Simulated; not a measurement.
**Sr2Al3Ge (P-6m2): test of the smearing width, by script**

Aim: a test of the smearing width, for Sr2Al3Ge (P-6m2), run from a script.

All numbers are computed with an electronic-structure code, driven from Python. Level of theory: DFT LDA, plane waves, PAW.

## 1. The structure

It takes space group P-6m2 (No. 187, hexagonal). Conventional cell: a = 4.420 Å, b = 4.420 Å, c = 9.628 Å, α = 90.00°, β = 90.00°, γ = 120.00°. Around Sr (site symmetry 3m) lie 9 Al at 3.50 to 3.52 Å and 3 Ge at 3.52 Å. Al (site symmetry -6m2) has 3 Al at 2.55 Å in its first shell of neighbours. Around Al (site symmetry -6m2) lie 3 Ge at 2.55 Å. Ge (site symmetry -6m2) has 3 Al at 2.55 Å in its first shell of neighbours.

Input file sr2al3ge.cif:

```cif
data_Sr2Al3Ge
_cell_length_a 4.419882
_cell_length_b 4.419882
_cell_length_c 9.628486
_cell_angle_alpha 90.00000
_cell_angle_beta 90.00000
_cell_angle_gamma 120.00000
_symmetry_space_group_name_H-M 'P 1'
_symmetry_Int_Tables_number 1
loop_
_symmetry_equiv_pos_as_xyz
'x, y, z'
loop_
_atom_site_label
_atom_site_type_symbol
_atom_site_fract_x
_atom_site_fract_y
_atom_site_fract_z
Sr1 Sr    0.333333    0.666667    0.251672
Sr2 Sr    0.333333    0.666667    0.748328
Al3 Al    0.666667    0.333333    0.500000
Al4 Al    0.000000    0.000000    0.000000
Al5 Al    0.000000    0.000000    0.500000
Ge6 Ge    0.666667    0.333333    0.000000
```

## 2. The script

Input file run_smear.py:

```python
"""How the energy of Sr2Al3Ge depends on the smearing."""

import warnings

import dft as az
from ase.io import read

XC = "lda"
K_LENGTH = 20

warnings.simplefilter("ignore", az.DeckWarning)

atoms = read("sr2al3ge.cif")
cell = az.Crystal.from_ase(atoms)

calculation = cell.calculation().functional(XC).pseudopotentials("paw").kpoints(length=K_LENGTH).stress()

rows = []
for value in [0.25, 0.15, 0.1, 0.05, 0.025]:
    summary = calculation.occupations("fermi_dirac", width=value).run(threads=1).report
    rows.append((value, summary["free_energy_ev"] / len(summary["lattice"]["sites"]), summary["n_iterations"], sum(summary["stress_gpa"][i][i] for i in range(3)) / 3, summary["n_kpoints"]))

print("  width (eV)   F/atom (eV)    iterations       P (GPa)      k-points")
for row in rows:
    print(f"{str(row[0]):>12s}  {row[1]:12.5f}  {row[2]:12d}  {row[3]:12.3f}  {row[4]:12d}")

# differences from the last row
for row in rows[:-1]:
    shift = 1000 * (row[1] - rows[-1][1])
    print(f"{row[0]}: {shift:+.2f} meV/atom" + ("  (within 2 meV)" if abs(shift) < 2 else ""))
```

## 3. Launch

Run with:

```sh
> python run_smear.py
```

Output:

```text
  width (eV)   F/atom (eV)    iterations       P (GPa)      k-points
        0.25   -2107.55368             7        -2.842            10
        0.15   -2107.51823             7        -2.903            10
         0.1   -2107.50590             7        -2.896            10
        0.05   -2107.49752             7        -2.851            10
       0.025   -2107.49534             8        -2.791            10
0.25: -58.33 meV/atom
0.15: -22.89 meV/atom
0.1: -10.56 meV/atom
0.05: -2.18 meV/atom
```

It took 26 s on 1 thread of Arm Neoverse V1, shared host; peak memory 0.46 GiB.

## 4. The runs side by side

The 5 runs, in the order started:

```
run  width (eV)  energy from run 5 (meV/atom)  the same at zero width (meV/atom)  pressure (GPa)  SCF cycles  CPU time (s)
  1        0.25                        -58.33                              -5.48           -2.84           7             5
  2        0.15                        -22.89                              -2.41           -2.90           7           4.9
  3         0.1                        -10.56                              -0.76           -2.90           7           4.7
  4        0.05                         -2.18                               0.09           -2.85           7           4.7
  5       0.025                          0.00                               0.00           -2.79           8           4.8
```

Energies are free energies F = E - TS of the smeared occupations. 

## 5. Outcome

```
                              quantity           value
                         runs compared               5
       last run but one, from the last  -2.18 meV/atom
within 5 meV/atom of the last run from            0.05
```

What this shows: Going from 0.025 to 0.25 eV changes F by -58.3 meV an atom. With this scheme F falls roughly as the square of the width; the report's estimate for zero width (energy_sigma0_ev) moves by only -5.5 meV. The pressure moves from -2.79 to -2.84 GPa. Caveats:
- For a metal this k-point mesh is coarse: on a finer one energies can move by several to tens of meV an atom and pressures by half a GPa or more, differences at one mesh by less.
- A Fermi-Dirac width this large means warm electrons, whose thermal share enters the free energy.
- The narrowest width needs the finest mesh, so the last row is no converged reference.
- Pressure is positive in compression.
- This cell is a computed structure, which may not be the phase found in nature.
